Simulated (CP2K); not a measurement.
TiWC2 under changes of volume

One of the cells (10.308 Å³/atom); the others are scaled copies at fixed shape and fractional positions:

```
W Ti C
1.0
     3.06885    0.00000    0.00000
     1.53442    2.65770    0.00000
     0.00000   -1.77180    5.05550
W Ti C
1 1 2
Cartesian
  0.0000 0.0000 0.0000
  1.5344 -0.8859 2.5278
  3.0688 0.0000 3.7821
  1.5344 0.8859 1.2734
```

The cell comes from a database or a generator and needn't be the stable form of this composition.

```yaml
Program: CP2K 2026.2
Functional: PBEsol
Potentials_or_basis: POTENTIAL_UZH W GTH-PBE-q14, Ti GTH-PBE-q12, C GTH-PBE-q4; TZVP-MOLOPT-PBE-GTH basis
Density_cutoff: 6123 eV
k_mesh: 11 × 11 × 11
Occupations: fermi-dirac, width 0.05 eV
Spin: no spin polarisation
```

| volume (Å³/atom) | energy over the lowest point (meV/atom) | pressure (GPa) | largest force (eV/Å) |
| --- | --- | --- | --- |
| 9.690 | 11.18 | 12.0 | 0.061 |
| 9.896 | 0.84 | 4.2 | 0.039 |
| 10.102 | 0.00 | -2.8 | 0.131 |
| 10.308 | 7.69 | -9.0 | 0.216 |
| 10.514 | ? | ? | ? |
| 10.721 | 45.30 | -19.8 | 0.366 |
| 10.927 | 73.73 | -24.3 | 0.432 |

What does the run at 10.514 Å³/atom give?

Energy over the lowest point 23.06 meV/atom; pressure -14.7 GPa; largest force 0.294 eV/Å.

Worked out: A Birch-Murnaghan fit of order 3 (a polynomial in V^(-2/3)) to the other rows has its minimum at 10.02 Å³/atom with B0 = V·E''(V) = 336 GPa and B' = 4.2 at fixed shape and positions, which overstates the stiffness. 

Energies are extrapolated to zero smearing.

Caveats: the potentials were made for another functional, which shifts forces and pressure; the basis of atomic orbitals isn't converged, which shifts pressures, moduli and gaps.

Time and hardware: 7 timed runs behind this (PBEsol single point; inputs of 4 atoms) took 3.1 to 4.5 min of wall time each (median 3.9 min), on 3 MPI ranks of Intel Xeon Platinum 8375C (Ice Lake). Launch command: `OMP_NUM_THREADS=1 mpirun -n 3 cp2k.psmp -i tiwc2_eos.inp -o tiwc2_eos.out`. The hosts were shared with other jobs.
